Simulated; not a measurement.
# AlGeF (singlet): PBE, r2SCAN, PBE0, B3LYP, wB97M-V, B2PLYP, RKS PBE0 over vertical spin and charge gaps and displaced geometries, cc-pVDZ, part 2 of 3

Gaussian basis; cc-pVDZ, all electrons in the functionals, frozen cores in the correlation of double hybrids and RPA. Earlier steps stand in the parts before.

### 14 PBE0, charge 1, doublet

in.yaml

```yaml
crystal:
  periodic: [false, false, false]
  atoms:
    - {symbol: Al, position_ang: [0.000000, 0.000000, 0.257800]}
    - {symbol: Ge, position_ang: [0.000000, 0.000000, -2.164500]}
    - {symbol: F, position_ang: [0.000000, 0.000000, 1.906700]}
basis:
  gaussian: {orbitals: cc-pVDZ}
total_charge: 1
magnetization: {spin_polarized: true, initial_magnetization: 1}
hamiltonian: {xc: {name: PBE0}}
output: {forces: true, orbitals: {seedname: orbitals}}
```

Started as:

```console
> dft run in.yaml --threads 1 --pin off --events-out ev --progress --plain --max-ram 2393MiB
```

The log of the run:

```text
Functional definition: PBE0
  name "PBE0"
  cite "Adamo & Barone, J. Chem. Phys. 110, 6158 (1999) doi:10.1063/1.478522"
  cite "Perdew, Burke & Ernzerhof, Phys. Rev. Lett. 77, 3865 (1996) doi:10.1103/PhysRevLett.77.3865"
  parent pbe
  parameter a = 0.25
  parameter kappa = 0.804
  parameter beta = 0.06672455060314922
  exchange = (1 - a)*pbe_x(kappa = kappa, mu = beta*pi^2/3) + a*exact_x
  correlation = pbe_c(beta = beta)
638 factors; integrals over basis functions are off by at most 7.2e-4 eV
mean field evaluation 1: about -65798.4086 eV, gradient 5.8e1 eV
mean field evaluation 2: about -65483.0647 eV, gradient 1.7e2 eV
mean field evaluation 4: about -65809.8316 eV, gradient 1.1e1 eV
mean field evaluation 8: about -65811.0154 eV, gradient 2.3e-1 eV
mean field evaluation 16: about -65811.0159 eV, gradient 4.0e-4 eV
mean field -65811.01591111 eV, -2418.5102264247 hartree, gradient 3.9e-5 eV, S^2 0.752775; 1 other end points of the search recorded, 0 dependent functions left out
the calculation of the forces begins
reference -65811.01593905 eV, -2418.5102274513 hartree; 27, 26 occupied and 32, 33 virtual orbitals, 638 factors
Total energy: -65811.01593905 eV, -2418.5102274513 hartree
Atom 0 at     0.000000     0.000000     0.257800 Å, force    -0.000000     0.000000     1.108445 eV/Å
Atom 1 at     0.000000     0.000000    -2.164500 Å, force     0.000000    -0.000000    -1.596357 eV/Å
Atom 2 at     0.000000     0.000000     1.906700 Å, force    -0.000000     0.000000     0.487911 eV/Å
Dipole moment:     0.000000    -0.000000    -0.323099 e Å
```

Wall time 4 s (1 thread of Arm Neoverse V2, shared host).

From the report: ⟨S²⟩ of the determinant 0.753 (pure doublet: 0.75).

From charge 0, singlet: +7.644 eV.

### 15 PBE0, displaced geometry v2

in.yaml

```yaml
crystal:
  periodic: [false, false, false]
  atoms:
    - {symbol: Al, position_ang: [0.084376, 0.005225, 0.252798]}
    - {symbol: Ge, position_ang: [-0.080498, 0.013599, -2.157909]}
    - {symbol: F, position_ang: [-0.003878, -0.018825, 1.905111]}
basis:
  gaussian: {orbitals: cc-pVDZ}
magnetization: {spin_polarized: true, initial_magnetization: 0}
hamiltonian: {xc: {name: PBE0}}
output: {orbitals: {seedname: orbitals}}
```

Launched as before.

The log of the run, cut to the lines that bear on the results:

```text
Functional definition: PBE0
  name "PBE0"
  cite "Adamo & Barone, J. Chem. Phys. 110, 6158 (1999) doi:10.1063/1.478522"
  cite "Perdew, Burke & Ernzerhof, Phys. Rev. Lett. 77, 3865 (1996) doi:10.1103/PhysRevLett.77.3865"
  parent pbe
[...]
638 factors; integrals over basis functions are off by at most 7.1e-4 eV
[...]
mean field -65818.66231012 eV, -2418.7912264051 hartree, gradient 1.9e-6 eV, S^2 1.006738; 6 other end points of the search recorded, 0 dependent functions left out
reference -65818.66233559 eV, -2418.7912273413 hartree; 27, 27 occupied and 32, 32 virtual orbitals, 638 factors
Total energy: -65818.66233559 eV, -2418.7912273413 hartree
```

It took 53 s on 1 thread of Arm Neoverse V2, shared host.

From the report: ⟨S²⟩ of the determinant 1.007 (pure singlet: 0.00). The determinant is far from a pure spin state, so its energy mixes those of several spin states (harmless only where they are near-degenerate, as at dissociation).

From charge 0, singlet: -0.002 eV.

### 16 B3LYP, charge 0, singlet

in.yaml

```yaml
crystal:
  periodic: [false, false, false]
  atoms:
    - {symbol: Al, position_ang: [0.000000, 0.000000, 0.257800]}
    - {symbol: Ge, position_ang: [0.000000, 0.000000, -2.164500]}
    - {symbol: F, position_ang: [0.000000, 0.000000, 1.906700]}
basis:
  gaussian: {orbitals: cc-pVDZ}
magnetization: {spin_polarized: true, initial_magnetization: 0}
hamiltonian: {xc: {name: B3LYP}}
```

Same command.

The log of the run, cut to the lines that bear on the results:

```text
Functional definition: B3LYP
  name "B3LYP"
  cite "Stephens, Devlin, Chabalowski & Frisch, J. Phys. Chem. 98, 11623 (1994) doi:10.1021/j100096a001"
  cite "Becke, Phys. Rev. A 38, 3098 (1988) doi:10.1103/PhysRevA.38.3098"
  cite "Lee, Yang & Parr, Phys. Rev. B 37, 785 (1988) doi:10.1103/PhysRevB.37.785"
  cite "Vosko, Wilk & Nusair, Can. J. Phys. 58, 1200 (1980) doi:10.1139/p80-159"
[...]
638 factors; integrals over basis functions are off by at most 7.2e-4 eV
[...]
mean field -65833.27281221 eV, -2419.3281524535 hartree, gradient 2.3e-5 eV, S^2 1.004296; 7 other end points of the search recorded, 0 dependent functions left out
reference -65833.27301278 eV, -2419.3281598245 hartree; 27, 27 occupied and 32, 32 virtual orbitals, 638 factors
Total energy: -65833.27301278 eV, -2419.3281598245 hartree
```

Wall time 11 s (1 thread of Arm Neoverse V2, shared host).

From the report: ⟨S²⟩ of the determinant 1.004 (pure singlet: 0.00). The determinant is far from a pure spin state, so its energy mixes those of several spin states (harmless only where they are near-degenerate, as at dissociation).

### 17 B3LYP, charge 0, triplet

in.yaml, as its differences from that of step 16:

```diff
@@ -8,3 +8,3 @@
   gaussian: {orbitals: cc-pVDZ}
-magnetization: {spin_polarized: true, initial_magnetization: 0}
+magnetization: {spin_polarized: true, initial_magnetization: 2}
 hamiltonian: {xc: {name: B3LYP}}
```

Same command.

The log of the run, cut to the lines that bear on the results:

```text
Functional definition: B3LYP
  name "B3LYP"
  cite "Stephens, Devlin, Chabalowski & Frisch, J. Phys. Chem. 98, 11623 (1994) doi:10.1021/j100096a001"
  cite "Becke, Phys. Rev. A 38, 3098 (1988) doi:10.1103/PhysRevA.38.3098"
  cite "Lee, Yang & Parr, Phys. Rev. B 37, 785 (1988) doi:10.1103/PhysRevB.37.785"
  cite "Vosko, Wilk & Nusair, Can. J. Phys. 58, 1200 (1980) doi:10.1139/p80-159"
[...]
638 factors; integrals over basis functions are off by at most 7.2e-4 eV
[...]
mean field -65833.44877081 eV, -2419.3346188130 hartree, gradient 2.4e-5 eV, S^2 2.002267; 0 other end points of the search recorded, 0 dependent functions left out
reference -65833.44897288 eV, -2419.3346262388 hartree; 28, 26 occupied and 31, 33 virtual orbitals, 638 factors
Total energy: -65833.44897288 eV, -2419.3346262388 hartree
```

Wall time 2.7 s (1 thread of Arm Neoverse V2, shared host).

From the report: ⟨S²⟩ of the determinant 2.002 (pure triplet: 2.00).

From charge 0, singlet: -0.176 eV.

### 18 B3LYP, charge 1, doublet

in.yaml, as its differences from that of step 17:

```diff
@@ -8,3 +8,4 @@
   gaussian: {orbitals: cc-pVDZ}
-magnetization: {spin_polarized: true, initial_magnetization: 2}
+total_charge: 1
+magnetization: {spin_polarized: true, initial_magnetization: 1}
 hamiltonian: {xc: {name: B3LYP}}
```

Same command.

The log of the run, cut to the lines that bear on the results:

```text
Functional definition: B3LYP
  name "B3LYP"
  cite "Stephens, Devlin, Chabalowski & Frisch, J. Phys. Chem. 98, 11623 (1994) doi:10.1021/j100096a001"
  cite "Becke, Phys. Rev. A 38, 3098 (1988) doi:10.1103/PhysRevA.38.3098"
  cite "Lee, Yang & Parr, Phys. Rev. B 37, 785 (1988) doi:10.1103/PhysRevB.37.785"
  cite "Vosko, Wilk & Nusair, Can. J. Phys. 58, 1200 (1980) doi:10.1139/p80-159"
[...]
638 factors; integrals over basis functions are off by at most 7.2e-4 eV
[...]
mean field -65825.67487584 eV, -2419.0489334420 hartree, gradient 4.1e-5 eV, S^2 0.751816; 3 other end points of the search recorded, 0 dependent functions left out
reference -65825.67508469 eV, -2419.0489411172 hartree; 27, 26 occupied and 32, 33 virtual orbitals, 638 factors
Total energy: -65825.67508469 eV, -2419.0489411172 hartree
```

Run time: 4 s. Hardware: 1 thread of Arm Neoverse V2, shared host.

From the report: ⟨S²⟩ of the determinant 0.752 (pure doublet: 0.75).

From charge 0, singlet: +7.598 eV.

### 19 B3LYP, displaced geometry v1

in.yaml

```yaml
crystal:
  periodic: [false, false, false]
  atoms:
    - {symbol: Al, position_ang: [-0.015433, -0.009008, 0.279440]}
    - {symbol: Ge, position_ang: [-0.016266, -0.025151, -2.154013]}
    - {symbol: F, position_ang: [0.031698, 0.034159, 1.874573]}
basis:
  gaussian: {orbitals: cc-pVDZ}
magnetization: {spin_polarized: true, initial_magnetization: 0}
hamiltonian: {xc: {name: B3LYP}}
```

Same command.

The log of the run, cut to the lines that bear on the results:

```text
Functional definition: B3LYP
  name "B3LYP"
  cite "Stephens, Devlin, Chabalowski & Frisch, J. Phys. Chem. 98, 11623 (1994) doi:10.1021/j100096a001"
  cite "Becke, Phys. Rev. A 38, 3098 (1988) doi:10.1103/PhysRevA.38.3098"
  cite "Lee, Yang & Parr, Phys. Rev. B 37, 785 (1988) doi:10.1103/PhysRevB.37.785"
  cite "Vosko, Wilk & Nusair, Can. J. Phys. 58, 1200 (1980) doi:10.1139/p80-159"
[...]
638 factors; integrals over basis functions are off by at most 6.8e-4 eV
[...]
mean field -65833.14839374 eV, -2419.3235801592 hartree, gradient 8.2e-8 eV, S^2 1.004296; 8 other end points of the search recorded, 0 dependent functions left out
reference -65833.14859363 eV, -2419.3235875051 hartree; 27, 27 occupied and 32, 32 virtual orbitals, 638 factors
Total energy: -65833.14859363 eV, -2419.3235875051 hartree
```

Run time: 61 s. Hardware: 1 thread of Arm Neoverse V2, shared host.

From the report: ⟨S²⟩ of the determinant 1.004 (pure singlet: 0.00). The determinant is far from a pure spin state, so its energy mixes those of several spin states (harmless only where they are near-degenerate, as at dissociation).

From charge 0, singlet: +0.124 eV.

### 20 B3LYP, displaced geometry v2

in.yaml

```yaml
crystal:
  periodic: [false, false, false]
  atoms:
    - {symbol: Al, position_ang: [0.084376, 0.005225, 0.252798]}
    - {symbol: Ge, position_ang: [-0.080498, 0.013599, -2.157909]}
    - {symbol: F, position_ang: [-0.003878, -0.018825, 1.905111]}
basis:
  gaussian: {orbitals: cc-pVDZ}
magnetization: {spin_polarized: true, initial_magnetization: 0}
hamiltonian: {xc: {name: B3LYP}}
```

The command is unchanged.

The log of the run, cut to the lines that bear on the results:

```text
Functional definition: B3LYP
  name "B3LYP"
  cite "Stephens, Devlin, Chabalowski & Frisch, J. Phys. Chem. 98, 11623 (1994) doi:10.1021/j100096a001"
  cite "Becke, Phys. Rev. A 38, 3098 (1988) doi:10.1103/PhysRevA.38.3098"
  cite "Lee, Yang & Parr, Phys. Rev. B 37, 785 (1988) doi:10.1103/PhysRevB.37.785"
  cite "Vosko, Wilk & Nusair, Can. J. Phys. 58, 1200 (1980) doi:10.1139/p80-159"
[...]
638 factors; integrals over basis functions are off by at most 7.1e-4 eV
[...]
mean field -65833.27463103 eV, -2419.3282192939 hartree, gradient 3.7e-7 eV, S^2 1.004357; 12 other end points of the search recorded, 0 dependent functions left out
reference -65833.27483340 eV, -2419.3282267310 hartree; 27, 27 occupied and 32, 32 virtual orbitals, 638 factors
Total energy: -65833.27483340 eV, -2419.3282267310 hartree
```

It took 61 s on 1 thread of Arm Neoverse V2, shared host.

From the report: ⟨S²⟩ of the determinant 1.004 (pure singlet: 0.00). The determinant is far from a pure spin state, so its energy mixes those of several spin states (harmless only where they are near-degenerate, as at dissociation).

From charge 0, singlet: -0.002 eV.

### 21 wB97M-V, charge 0, singlet

in.yaml

```yaml
crystal:
  periodic: [false, false, false]
  atoms:
    - {symbol: Al, position_ang: [0.000000, 0.000000, 0.257800]}
    - {symbol: Ge, position_ang: [0.000000, 0.000000, -2.164500]}
    - {symbol: F, position_ang: [0.000000, 0.000000, 1.906700]}
basis:
  gaussian: {orbitals: cc-pVDZ}
magnetization: {spin_polarized: true, initial_magnetization: 0}
hamiltonian: {xc: {name: wB97M-V}}
output: {forces: true, orbitals: {seedname: orbitals}}
```

Launched as before.

The log of the run:

```text
Functional definition: wB97M-V
  name "wB97M-V"
  cite "Mardirossian & Head-Gordon, J. Chem. Phys. 144, 214110 (2016) doi:10.1063/1.4952647"
  cite "Becke, J. Chem. Phys. 107, 8554 (1997) doi:10.1063/1.475007"
  cite "Vydrov & Van Voorhis, J. Chem. Phys. 133, 244103 (2010) doi:10.1063/1.3521275"
  # Of w^i u^j: cxij and so on, Table III.
  parameter omega = 0.3/bohr
  parameter cx = 0.15
  parameter cx01 = 1.007
  parameter cx10 = 0.259
  parameter css00 = 0.443
  parameter css04 = -1.437
  parameter css10 = -4.535
  parameter css20 = -3.390
  parameter css43 = 4.278
  parameter cos00 = 1.000
  parameter cos10 = 1.358
  parameter cos20 = 2.924
  parameter cos21 = -8.812
  parameter cos60 = -1.390
  parameter cos61 = 9.142
  parameter b = 6.0
  parameter c = 0.01
  gx(w, u) = 1 - cx + cx01*u + cx10*w
  gss(w, u) = css00 + css04*u^4 + css10*w + css20*w^2 + css43*w^4*u^3
  gos(w, u) = cos00 + cos10*w + (cos20 + cos21*u)*w^2 + (cos60 + cos61*u)*w^6
  exchange = spin_sum(e_x_unif_sr(omega)*gx(b97_w, b97_u_x)) + cx*exact_x_sr(omega) + exact_x_lr(omega)
  correlation = spin_sum(e_c_pw_mod_same_spin*gss(b97_w, b97_u_same))
      + integral(e_c_pw_mod_opposite_spin*gos(b97_w_opposite, b97_u_opposite)) + vv10(b, c)
638 factors; integrals over basis functions are off by at most 7.2e-4 eV
168 factors; integrals over basis functions are off by at most 9.0e-6 eV
mean field evaluation 1: about -65824.5790 eV, gradient 2.4e1 eV
mean field evaluation 2: about -65823.5209 eV, gradient 3.3e1 eV
mean field evaluation 4: about -65826.7805 eV, gradient 2.9e-1 eV
mean field evaluation 8: about -65826.7940 eV, gradient 6.0e-2 eV
mean field evaluation 16: about -65826.7942 eV, gradient 3.4e-5 eV
mean field evaluation 32: about -65827.2103 eV, gradient 1.2e0 eV
mean field evaluation 64: about -65826.8758 eV, gradient 1.7e0 eV
mean field -65827.37723469 eV, -2419.1114939759 hartree, gradient 6.3e-5 eV, S^2 1.003605; 5 other end points of the search recorded, 0 dependent functions left out
the calculation of the forces begins
reference -65827.37727294 eV, -2419.1114953818 hartree; 27, 27 occupied and 32, 32 virtual orbitals, 638 factors
Total energy: -65827.37727294 eV, -2419.1114953818 hartree
Atom 0 at     0.000000     0.000000     0.257800 Å, force     0.000000    -0.000000    -1.212776 eV/Å
Atom 1 at     0.000000     0.000000    -2.164500 Å, force     0.000000    -0.000000    -0.109284 eV/Å
Atom 2 at     0.000000     0.000000     1.906700 Å, force    -0.000000     0.000000     1.322060 eV/Å
Dipole moment:    -0.000000    -0.000000     0.031175 e Å
```

It took 37 s on 1 thread of Arm Neoverse V2, shared host; peak memory 0.28 GiB.

From the report: ⟨S²⟩ of the determinant 1.004 (pure singlet: 0.00). The determinant is far from a pure spin state, so its energy mixes those of several spin states (harmless only where they are near-degenerate, as at dissociation).

### 22 wB97M-V, charge 0, triplet

in.yaml, as its differences from that of step 21:

```diff
@@ -8,4 +8,4 @@
   gaussian: {orbitals: cc-pVDZ}
-magnetization: {spin_polarized: true, initial_magnetization: 0}
+magnetization: {spin_polarized: true, initial_magnetization: 2}
 hamiltonian: {xc: {name: wB97M-V}}
-output: {forces: true, orbitals: {seedname: orbitals}}
+output: {orbitals: {seedname: orbitals}}
```

The command is unchanged.

The log of the run, cut to the lines that bear on the results:

```text
Functional definition: wB97M-V
  name "wB97M-V"
  cite "Mardirossian & Head-Gordon, J. Chem. Phys. 144, 214110 (2016) doi:10.1063/1.4952647"
  cite "Becke, J. Chem. Phys. 107, 8554 (1997) doi:10.1063/1.475007"
  cite "Vydrov & Van Voorhis, J. Chem. Phys. 133, 244103 (2010) doi:10.1063/1.3521275"
  # Of w^i u^j: cxij and so on, Table III.
[...]
  gx(w, u) = 1 - cx + cx01*u + cx10*w
[...]
638 factors; integrals over basis functions are off by at most 7.2e-4 eV
168 factors; integrals over basis functions are off by at most 9.0e-6 eV
[...]
mean field -65827.62910802 eV, -2419.1207501500 hartree, gradient 4.8e-5 eV, S^2 2.003128; 0 other end points of the search recorded, 0 dependent functions left out
reference -65827.62914601 eV, -2419.1207515461 hartree; 28, 26 occupied and 31, 33 virtual orbitals, 638 factors
Total energy: -65827.62914601 eV, -2419.1207515461 hartree
```

Run time: 13 s. Hardware: 1 thread of Arm Neoverse V2, shared host; peak memory 0.27 GiB.

From the report: ⟨S²⟩ of the determinant 2.003 (pure triplet: 2.00).

From charge 0, singlet: -0.252 eV.

### 23 wB97M-V, charge 1, doublet

in.yaml, as its differences from that of step 22:

```diff
@@ -8,4 +8,5 @@
   gaussian: {orbitals: cc-pVDZ}
-magnetization: {spin_polarized: true, initial_magnetization: 2}
+total_charge: 1
+magnetization: {spin_polarized: true, initial_magnetization: 1}
 hamiltonian: {xc: {name: wB97M-V}}
-output: {orbitals: {seedname: orbitals}}
+output: {forces: true, orbitals: {seedname: orbitals}}
```

The command is unchanged.

The log of the run:

```text
Functional definition: wB97M-V
  name "wB97M-V"
  cite "Mardirossian & Head-Gordon, J. Chem. Phys. 144, 214110 (2016) doi:10.1063/1.4952647"
  cite "Becke, J. Chem. Phys. 107, 8554 (1997) doi:10.1063/1.475007"
  cite "Vydrov & Van Voorhis, J. Chem. Phys. 133, 244103 (2010) doi:10.1063/1.3521275"
  # Of w^i u^j: cxij and so on, Table III.
  parameter omega = 0.3/bohr
  parameter cx = 0.15
  parameter cx01 = 1.007
  parameter cx10 = 0.259
  parameter css00 = 0.443
  parameter css04 = -1.437
  parameter css10 = -4.535
  parameter css20 = -3.390
  parameter css43 = 4.278
  parameter cos00 = 1.000
  parameter cos10 = 1.358
  parameter cos20 = 2.924
  parameter cos21 = -8.812
  parameter cos60 = -1.390
  parameter cos61 = 9.142
  parameter b = 6.0
  parameter c = 0.01
  gx(w, u) = 1 - cx + cx01*u + cx10*w
  gss(w, u) = css00 + css04*u^4 + css10*w + css20*w^2 + css43*w^4*u^3
  gos(w, u) = cos00 + cos10*w + (cos20 + cos21*u)*w^2 + (cos60 + cos61*u)*w^6
  exchange = spin_sum(e_x_unif_sr(omega)*gx(b97_w, b97_u_x)) + cx*exact_x_sr(omega) + exact_x_lr(omega)
  correlation = spin_sum(e_c_pw_mod_same_spin*gss(b97_w, b97_u_same))
      + integral(e_c_pw_mod_opposite_spin*gos(b97_w_opposite, b97_u_opposite)) + vv10(b, c)
638 factors; integrals over basis functions are off by at most 7.2e-4 eV
168 factors; integrals over basis functions are off by at most 9.0e-6 eV
mean field evaluation 1: about -65807.8034 eV, gradient 5.6e1 eV
mean field evaluation 2: about -65604.4496 eV, gradient 1.7e2 eV
mean field evaluation 4: about -65819.8975 eV, gradient 3.0e0 eV
mean field evaluation 8: about -65819.9739 eV, gradient 4.6e-1 eV
mean field evaluation 16: about -65819.9751 eV, gradient 8.6e-4 eV
mean field -65819.97513530 eV, -2418.8394718408 hartree, gradient 8.0e-5 eV, S^2 0.752061; 1 other end points of the search recorded, 0 dependent functions left out
the calculation of the forces begins
reference -65819.97517707 eV, -2418.8394733759 hartree; 27, 26 occupied and 32, 33 virtual orbitals, 638 factors
Total energy: -65819.97517707 eV, -2418.8394733759 hartree
Atom 0 at     0.000000     0.000000     0.257800 Å, force     0.000000     0.000000     1.115904 eV/Å
Atom 1 at     0.000000     0.000000    -2.164500 Å, force     0.000000    -0.000000    -1.573236 eV/Å
Atom 2 at     0.000000     0.000000     1.906700 Å, force    -0.000000     0.000000     0.457331 eV/Å
Dipole moment:    -0.000000    -0.000000    -0.299960 e Å
```

Run time: 19 s. Hardware: 1 thread of Arm Neoverse V2, shared host; peak memory 0.27 GiB.

From the report: ⟨S²⟩ of the determinant 0.752 (pure doublet: 0.75).

From charge 0, singlet: +7.402 eV.

### 24 B2PLYP, charge 0, singlet

in.yaml

```yaml
crystal:
  periodic: [false, false, false]
  atoms:
    - {symbol: Al, position_ang: [0.000000, 0.000000, 0.257800]}
    - {symbol: Ge, position_ang: [0.000000, 0.000000, -2.164500]}
    - {symbol: F, position_ang: [0.000000, 0.000000, 1.906700]}
basis:
  gaussian: {orbitals: cc-pVDZ}
magnetization: {spin_polarized: true, initial_magnetization: 0}
hamiltonian: {xc: {name: B2PLYP}}
correlation: {electrons: outside_noble_gas}
```

Launched as before.

The log of the run, cut to the lines that bear on the results:

```text
Functional definition: B2PLYP
  name "B2PLYP"
  cite "Grimme, J. Chem. Phys. 124, 034108 (2006) doi:10.1063/1.2148954"
  cite "Becke, Phys. Rev. A 38, 3098 (1988) doi:10.1103/PhysRevA.38.3098"
  cite "Lee, Yang & Parr, Phys. Rev. B 37, 785 (1988) doi:10.1103/PhysRevB.37.785"
[...]
638 factors; integrals over basis functions are off by at most 7.2e-4 eV
[...]
mean field -65812.32216786 eV, -2418.5582304748 hartree, gradient 1.8e-6 eV, S^2 1.008011; 6 other end points of the search recorded, 0 dependent functions left out
20 core orbitals not correlated: weight in the atoms' cores, before any rotation towards them, 1.000 or more for the frozen orbitals, at most 0.000 for the correlated occupied ones
reference -65812.32229551 eV, -2418.5582351658 hartree; 7, 7 occupied and 32, 32 virtual orbitals, 638 factors
second order -9.86616649 eV of doubles, -0.00000000 eV of singles
Total energy: -65814.98616046 eV, -2418.6561303972 hartree
```

It took 12 s on 1 thread of Arm Neoverse V2, shared host.

From the report: ⟨S²⟩ of the determinant 1.008 (pure singlet: 0.00). The determinant is far from a pure spin state, so its energy mixes those of several spin states (harmless only where they are near-degenerate, as at dissociation).

### 25 B2PLYP, charge 0, triplet

in.yaml, as its differences from that of step 24:

```diff
@@ -8,3 +8,3 @@
   gaussian: {orbitals: cc-pVDZ}
-magnetization: {spin_polarized: true, initial_magnetization: 0}
+magnetization: {spin_polarized: true, initial_magnetization: 2}
 hamiltonian: {xc: {name: B2PLYP}}
```

Same command.

The log of the run, cut to the lines that bear on the results:

```text
Functional definition: B2PLYP
  name "B2PLYP"
  cite "Grimme, J. Chem. Phys. 124, 034108 (2006) doi:10.1063/1.2148954"
  cite "Becke, Phys. Rev. A 38, 3098 (1988) doi:10.1103/PhysRevA.38.3098"
  cite "Lee, Yang & Parr, Phys. Rev. B 37, 785 (1988) doi:10.1103/PhysRevB.37.785"
[...]
638 factors; integrals over basis functions are off by at most 7.2e-4 eV
[...]
mean field -65812.54103497 eV, -2418.5662736925 hartree, gradient 1.5e-6 eV, S^2 2.004816; 0 other end points of the search recorded, 0 dependent functions left out
20 core orbitals not correlated: weight in the atoms' cores, before any rotation towards them, 1.000 or more for the frozen orbitals, at most 0.000 for the correlated occupied ones
reference -65812.54116367 eV, -2418.5662784224 hartree; 8, 6 occupied and 31, 33 virtual orbitals, 638 factors
second order -9.86500736 eV of doubles, -0.00000000 eV of singles
Total energy: -65815.20471566 eV, -2418.6641621525 hartree
```

Wall time 2.8 s (1 thread of Arm Neoverse V2, shared host).

From the report: ⟨S²⟩ of the determinant 2.005 (pure triplet: 2.00).

From charge 0, singlet: -0.219 eV.

(Part 2 of 3 ends here.)
